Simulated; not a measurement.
# InH3+ (doublet): from Hartree-Fock to the top rungs at scale of all distances = 1.000, def2-SVP

How much of the correlation energy of InH3+ (doublet) does each wave-function method recover here?

Computed with an electronic-structure code, Gaussian basis. Level: def2-SVP, core rule «outside noble gas», up to 9 orbitals frozen.

To be run: UHF; CCSD(T) on ROHF; CCSD(T) on UHF; BCCD(T) on ROHF; CISD; CCSDT(Q) on ROHF; CCSDT(Q) on UHF; CASSCF and MRCISD+Q, 3 electrons in 3 orbitals; CASSCF and NEVPT2, 3 electrons in 3 orbitals; Full CI.

27 further runs of the same task are left out: 9 for a known fault of the program, 14 that didn't finish, 4 set aside as unsound or not needed.

## 1. The system

The geometry derives from a PBE0/def2-TZVP stationary point (not a proven minimum). All distances are scaled together. No spin-orbit coupling is included. Elements past krypton take def2 core potentials.

4 atoms, charge 1, spin multiplicity 2.

Atoms are counted from 1 here; the program's logs count them from 0.

Bond lengths: In1–H3 1.669 Å, In1–H4 1.668 Å. Angles: H3–In1–H4 174.7°.

In the tables R marks a restricted open-shell determinant and U an unrestricted one; 'pair' is the active space of 3 electrons in 3 orbitals; energies count from the table's Hartree-Fock row.

## 2. UHF

Input file in.yaml:

```yaml
crystal:
  periodic: [false, false, false]
  atoms:
    - {symbol: In, position_ang: [0.000000, -0.018790, 0.000553]}
    - {symbol: H, position_ang: [0.000000, 2.333049, -0.068435]}
    - {symbol: H, position_ang: [0.000000, -0.144290, -1.663229]}
    - {symbol: H, position_ang: [0.000000, -0.048336, 1.668675]}
basis:
  gaussian: {orbitals: def2-SVP}
total_charge: 1
magnetization: {spin_polarized: true, initial_magnetization: 1}
hamiltonian: {xc: hf}
output: {orbitals: {seedname: orbitals}}
```

Command:

```sh
> dft run in.yaml --threads 1 --pin off --events-out ev --progress --plain --max-ram 2393MiB
```

The program printed:

```text
Functional definition: HF
  name "HF"
  cite "Fock, Z. Phys. 61, 126 (1930) doi:10.1007/BF01340294"
  parent pbe
  exchange = exact_x
  correlation = 0
492 factors; integrals over basis functions are off by at most 6.8e-4 eV
mean field evaluation 1: about -5185.3313 eV, gradient 6.8e0 eV
mean field evaluation 2: about -5185.3473 eV, gradient 6.8e0 eV
mean field evaluation 4: about -5186.1775 eV, gradient 5.4e-1 eV
mean field evaluation 8: about -5186.1840 eV, gradient 8.5e-2 eV
mean field -5186.18424639 eV, -190.5887557327 hartree, gradient 2.9e-5 eV, S^2 0.751663; 0 other end points of the search recorded, 0 dependent functions left out
reference -5186.18424639 eV, -190.5887557327 hartree; 12, 11 occupied and 29, 30 virtual orbitals, 492 factors
Total energy: -5186.18424639 eV, -190.5887557327 hartree
```

It took 1.8 s on 1 thread of Intel Xeon at 2.50GHz, shared host.

From the report: ⟨S²⟩ of the determinant 0.752 (pure doublet: 0.75).

## 3. CCSD(T) on ROHF

Changes to in.yaml since step 2:

```diff
@@ -10,4 +10,4 @@
 total_charge: 1
-magnetization: {spin_polarized: true, initial_magnetization: 1}
-hamiltonian: {xc: hf}
-output: {orbitals: {seedname: orbitals}}
+magnetization: {spin_polarized: false, initial_magnetization: 1}
+correlation: {method: ccsd_t, electrons: outside_noble_gas}
+output: {forces: true}
```

Launched as before.

The program printed:

```text
Functional definition: HF
  name "HF"
  cite "Fock, Z. Phys. 61, 126 (1930) doi:10.1007/BF01340294"
  parent pbe
  exchange = exact_x
  correlation = 0
492 factors; integrals over basis functions are off by at most 6.8e-4 eV
mean field evaluation 1: about -5185.2546 eV, gradient 8.2e0 eV
mean field evaluation 2: about -5185.2707 eV, gradient 8.2e0 eV
mean field evaluation 4: about -5186.1736 eV, gradient 4.3e-1 eV
mean field evaluation 8: about -5186.1748 eV, gradient 2.2e-2 eV
mean field evaluation 16: about -5186.1559 eV, gradient 4.3e-1 eV
mean field -5186.17482407 eV, -190.5884094689 hartree, gradient 2.7e-6 eV, S^2 0.750000; 0 other end points of the search recorded, 0 dependent functions left out
mean field evaluation 32: about -5186.1842 eV, gradient 2.0e-4 eV
9 core orbitals not correlated: weight in the atoms' cores, before any rotation towards them, 0.992 or more for the frozen orbitals, at most 0.005 for the correlated occupied ones
reference -5186.17482407 eV, -190.5884094689 hartree; 3, 2 occupied and 29, 30 virtual orbitals, 492 factors
second order -1.28783320 eV of doubles, -0.00506207 eV of singles
cycle   1  -1.58804836 eV  change   -3.0e-1 eV  update   4.7e-2
cycle   2  -1.72659084 eV  change   -1.4e-1 eV  update   2.0e-2
cycle   3  -1.73468582 eV  change   -8.1e-3 eV  update   6.4e-3
cycle   4  -1.73598101 eV  change   -1.3e-3 eV  update   2.4e-3
cycle   5  -1.73616086 eV  change   -1.8e-4 eV  update   1.1e-3
cycle   6  -1.73621554 eV  change   -5.5e-5 eV  update   4.1e-4
cycle   7  -1.73637179 eV  change   -1.6e-4 eV  update   1.6e-4
cycle   8  -1.73634053 eV  change    3.1e-5 eV  update   3.5e-5
cycle   9  -1.73633207 eV  change    8.5e-6 eV  update   8.3e-6
cycle  10  -1.73633467 eV  change   -2.6e-6 eV  update   2.8e-6
perturbative correction -0.01927439 eV, -0.0007083206 hartree
the calculation of the forces begins
Total energy: -5187.93043312 eV, -190.6529269116 hartree
Atom 0 at     0.000000    -0.018790     0.000553 Å, force    -0.000000    -0.102208     0.001050 eV/Å
Atom 1 at     0.000000     2.333049    -0.068435 Å, force     0.000000     0.141662    -0.004006 eV/Å
Atom 2 at     0.000000    -0.144290    -1.663229 Å, force     0.000000    -0.031535    -0.406373 eV/Å
Atom 3 at     0.000000    -0.048336     1.668675 Å, force    -0.000000    -0.007920     0.409329 eV/Å
Dipole moment:     0.000000     0.146874    -0.004288 e Å
```

Run time: 4.8 s. Hardware: 1 thread of Intel Xeon at 2.50GHz, shared host.

From the report: correlation -1.7556 eV; T1 0.016; largest double amplitude 0.08.

## 4. CCSD(T) on UHF

Changes to in.yaml since step 3:

```diff
@@ -10,3 +10,3 @@
 total_charge: 1
-magnetization: {spin_polarized: false, initial_magnetization: 1}
+magnetization: {spin_polarized: true, initial_magnetization: 1}
 correlation: {method: ccsd_t, electrons: outside_noble_gas}
```

Same command.

The program printed:

```text
Functional definition: HF
  name "HF"
  cite "Fock, Z. Phys. 61, 126 (1930) doi:10.1007/BF01340294"
  parent pbe
  exchange = exact_x
  correlation = 0
492 factors; integrals over basis functions are off by at most 6.8e-4 eV
mean field evaluation 1: about -5185.3313 eV, gradient 6.8e0 eV
mean field evaluation 2: about -5185.3473 eV, gradient 6.8e0 eV
mean field evaluation 4: about -5186.1775 eV, gradient 5.4e-1 eV
mean field evaluation 8: about -5186.1840 eV, gradient 8.5e-2 eV
mean field evaluation 16: about -5186.0173 eV, gradient 2.7e0 eV
mean field -5186.18424639 eV, -190.5887557327 hartree, gradient 7.8e-7 eV, S^2 0.751663; 0 other end points of the search recorded, 0 dependent functions left out
9 core orbitals not correlated: weight in the atoms' cores, before any rotation towards them, 0.992 or more for the frozen orbitals, at most 0.005 for the correlated occupied ones
reference -5186.18424639 eV, -190.5887557327 hartree; 3, 2 occupied and 29, 30 virtual orbitals, 492 factors
second order -1.28693250 eV of doubles, -0.00000000 eV of singles
cycle   1  -1.58123984 eV  change   -2.9e-1 eV  update   4.6e-2
cycle   2  -1.71833312 eV  change   -1.4e-1 eV  update   1.9e-2
cycle   3  -1.72604388 eV  change   -7.7e-3 eV  update   6.1e-3
cycle   4  -1.72736287 eV  change   -1.3e-3 eV  update   2.3e-3
cycle   5  -1.72757310 eV  change   -2.1e-4 eV  update   1.0e-3
cycle   6  -1.72763616 eV  change   -6.3e-5 eV  update   4.0e-4
cycle   7  -1.72779251 eV  change   -1.6e-4 eV  update   1.5e-4
cycle   8  -1.72775878 eV  change    3.4e-5 eV  update   3.4e-5
cycle   9  -1.72775122 eV  change    7.6e-6 eV  update   8.5e-6
cycle  10  -1.72775390 eV  change   -2.7e-6 eV  update   3.0e-6
cycle  11  -1.72775462 eV  change   -7.2e-7 eV  update   1.2e-6
perturbative correction -0.01919597 eV, -0.0007054390 hartree
the calculation of the forces begins
Total energy: -5187.93119697 eV, -190.6529549827 hartree
Atom 0 at     0.000000    -0.018790     0.000553 Å, force     0.000000    -0.098650     0.000947 eV/Å
Atom 1 at     0.000000     2.333049    -0.068435 Å, force     0.000000     0.138034    -0.003901 eV/Å
Atom 2 at     0.000000    -0.144290    -1.663229 Å, force    -0.000000    -0.031494    -0.406217 eV/Å
Atom 3 at     0.000000    -0.048336     1.668675 Å, force    -0.000000    -0.007889     0.409170 eV/Å
Dipole moment:    -0.000000     0.146845    -0.004287 e Å
```

It took 5.5 s on 1 thread of Intel Xeon at 2.50GHz, shared host.

From the report: ⟨S²⟩ of the determinant 0.752 (pure doublet: 0.75); correlation -1.7470 eV; T1 0.013; largest double amplitude 0.07.

## 5. BCCD(T) on ROHF

Changes to in.yaml since step 4:

```diff
@@ -10,4 +10,3 @@
 total_charge: 1
-magnetization: {spin_polarized: true, initial_magnetization: 1}
-correlation: {method: ccsd_t, electrons: outside_noble_gas}
-output: {forces: true}
+magnetization: {spin_polarized: false, initial_magnetization: 1}
+correlation: {method: bccd_t, electrons: outside_noble_gas}
```

Launched as before.

The program printed:

```text
Functional definition: HF
  name "HF"
  cite "Fock, Z. Phys. 61, 126 (1930) doi:10.1007/BF01340294"
  parent pbe
  exchange = exact_x
  correlation = 0
492 factors; integrals over basis functions are off by at most 6.8e-4 eV
mean field evaluation 1: about -5185.2546 eV, gradient 8.2e0 eV
mean field evaluation 2: about -5185.2707 eV, gradient 8.2e0 eV
mean field evaluation 4: about -5186.1736 eV, gradient 4.3e-1 eV
mean field evaluation 8: about -5186.1748 eV, gradient 2.2e-2 eV
mean field evaluation 16: about -5186.1559 eV, gradient 4.3e-1 eV
mean field -5186.17482407 eV, -190.5884094689 hartree, gradient 2.7e-6 eV, S^2 0.750000; 0 other end points of the search recorded, 0 dependent functions left out
mean field evaluation 32: about -5186.1842 eV, gradient 2.0e-4 eV
9 core orbitals not correlated: weight in the atoms' cores, before any rotation towards them, 0.992 or more for the frozen orbitals, at most 0.005 for the correlated occupied ones
reference -5186.17482407 eV, -190.5884094689 hartree; 3, 2 occupied and 29, 30 virtual orbitals, 492 factors
second order -1.28783320 eV of doubles, -0.00506207 eV of singles
cycle   1  -1.59322804 eV  change   -3.0e-1 eV  update   4.7e-2
cycle   2  -1.73004388 eV  change   -1.4e-1 eV  update   2.0e-2
cycle   3  -1.73600172 eV  change   -6.0e-3 eV  update   6.6e-3
cycle   4  -1.73666672 eV  change   -6.7e-4 eV  update   2.4e-3
cycle   5  -1.73653508 eV  change    1.3e-4 eV  update   1.1e-3
cycle   6  -1.73652662 eV  change    8.5e-6 eV  update   4.1e-4
cycle   7  -1.73670361 eV  change   -1.8e-4 eV  update   1.6e-4
cycle   8  -1.73666166 eV  change    4.2e-5 eV  update   3.5e-5
cycle   9  -1.73665424 eV  change    7.4e-6 eV  update   8.9e-6
cycle  10  -1.73665769 eV  change   -3.4e-6 eV  update   3.4e-6
perturbative correction -0.01949772 eV, -0.0007165280 hartree
Total energy: -5187.93097947 eV, -190.6529469897 hartree
```

Run time: 3.4 s. Hardware: 1 thread of Intel Xeon at 2.50GHz, shared host.

From the report: correlation -1.7562 eV; largest double amplitude 0.07.

## 6. CISD

Changes to in.yaml since step 5:

```diff
@@ -11,2 +11,2 @@
 magnetization: {spin_polarized: false, initial_magnetization: 1}
-correlation: {method: bccd_t, electrons: outside_noble_gas}
+correlation: {active_space: {ras: {orbitals: [2, 1, 29], electrons: 5, max_holes: 2, max_particles: 2}, fixed_orbitals: true}}
```

Same command.

The program printed:

```text
Functional definition: HF
  name "HF"
  cite "Fock, Z. Phys. 61, 126 (1930) doi:10.1007/BF01340294"
  parent pbe
  exchange = exact_x
  correlation = 0
492 factors; integrals over basis functions are off by at most 6.8e-4 eV
mean field evaluation 1: about -5185.2546 eV, gradient 8.2e0 eV
mean field evaluation 2: about -5185.2707 eV, gradient 8.2e0 eV
mean field evaluation 4: about -5186.1736 eV, gradient 4.3e-1 eV
mean field evaluation 8: about -5186.1748 eV, gradient 2.2e-2 eV
mean field -5186.17482407 eV, -190.5884094689 hartree, gradient 2.7e-6 eV, S^2 0.750000; 0 other end points of the search recorded, 0 dependent functions left out
reference -5186.17482407 eV, -190.5884094689 hartree; 12, 11 occupied and 29, 30 virtual orbitals, 492 factors
state -5187.86937008 eV, -190.6506828861 hartree
Total energy: -5187.86937008 eV, -190.6506828861 hartree
```

It took 2.1 s on 1 thread of Intel Xeon at 2.50GHz, shared host.

From the report: 5,694 determinants.

## 7. CCSDT(Q) on ROHF

Changes to in.yaml since step 6:

```diff
@@ -11,2 +11,2 @@
 magnetization: {spin_polarized: false, initial_magnetization: 1}
-correlation: {active_space: {ras: {orbitals: [2, 1, 29], electrons: 5, max_holes: 2, max_particles: 2}, fixed_orbitals: true}}
+correlation: {method: ccsdt_q, electrons: outside_noble_gas}
```

Launched as before.

The program printed:

```text
Functional definition: HF
  name "HF"
  cite "Fock, Z. Phys. 61, 126 (1930) doi:10.1007/BF01340294"
  parent pbe
  exchange = exact_x
  correlation = 0
871 factors; integrals over basis functions are off by at most 2.3e-7 eV
mean field evaluation 1: about -5185.2524 eV, gradient 8.2e0 eV
mean field evaluation 2: about -5185.2702 eV, gradient 8.2e0 eV
mean field evaluation 4: about -5186.1737 eV, gradient 4.3e-1 eV
mean field evaluation 8: about -5186.1749 eV, gradient 2.2e-2 eV
mean field evaluation 16: about -5186.1539 eV, gradient 4.3e-1 eV
mean field -5186.17489984 eV, -190.5884122536 hartree, gradient 2.9e-6 eV, S^2 0.750000; 0 other end points of the search recorded, 0 dependent functions left out
mean field evaluation 32: about -5186.1843 eV, gradient 2.4e-4 eV
9 core orbitals not correlated: weight in the atoms' cores, before any rotation towards them, 0.992 or more for the frozen orbitals, at most 0.005 for the correlated occupied ones
reference -5186.17489984 eV, -190.5884122536 hartree; 3, 2 occupied and 29, 30 virtual orbitals, 871 factors
second order -1.28784467 eV of doubles, -0.00506206 eV of singles
cycle   1  -1.58805404 eV  change   -3.0e-1 eV  update   4.8e-2
cycle   2  -1.74637513 eV  change   -1.6e-1 eV  update   2.2e-2
cycle   3  -1.75964389 eV  change   -1.3e-2 eV  update   7.7e-3
cycle   4  -1.76336163 eV  change   -3.7e-3 eV  update   3.4e-3
cycle   5  -1.76335588 eV  change    5.7e-6 eV  update   1.5e-3
cycle   6  -1.76349697 eV  change   -1.4e-4 eV  update   6.7e-4
cycle   7  -1.76379000 eV  change   -2.9e-4 eV  update   3.0e-4
cycle   8  -1.76377816 eV  change    1.2e-5 eV  update   9.8e-5
cycle   9  -1.76374956 eV  change    2.9e-5 eV  update   2.3e-5
cycle  10  -1.76375760 eV  change   -8.0e-6 eV  update   8.2e-6
cycle  11  -1.76375870 eV  change   -1.1e-6 eV  update   3.7e-6
cycle  12  -1.76375884 eV  change   -1.4e-7 eV  update   1.8e-6
cycle  13  -1.76375754 eV  change    1.3e-6 eV  update   7.8e-7
cycle  14  -1.76375737 eV  change    1.7e-7 eV  update   3.3e-7
perturbative correction -0.00048810 eV, -0.0000179375 hartree
Total energy: -5187.93914532 eV, -190.6532470789 hartree
```

Run time: 12 s. Hardware: 1 thread of Intel Xeon at 2.50GHz, shared host.

From the report: correlation -1.7642 eV; T1 0.017; largest double amplitude 0.08.

[end of part 1 of 2]
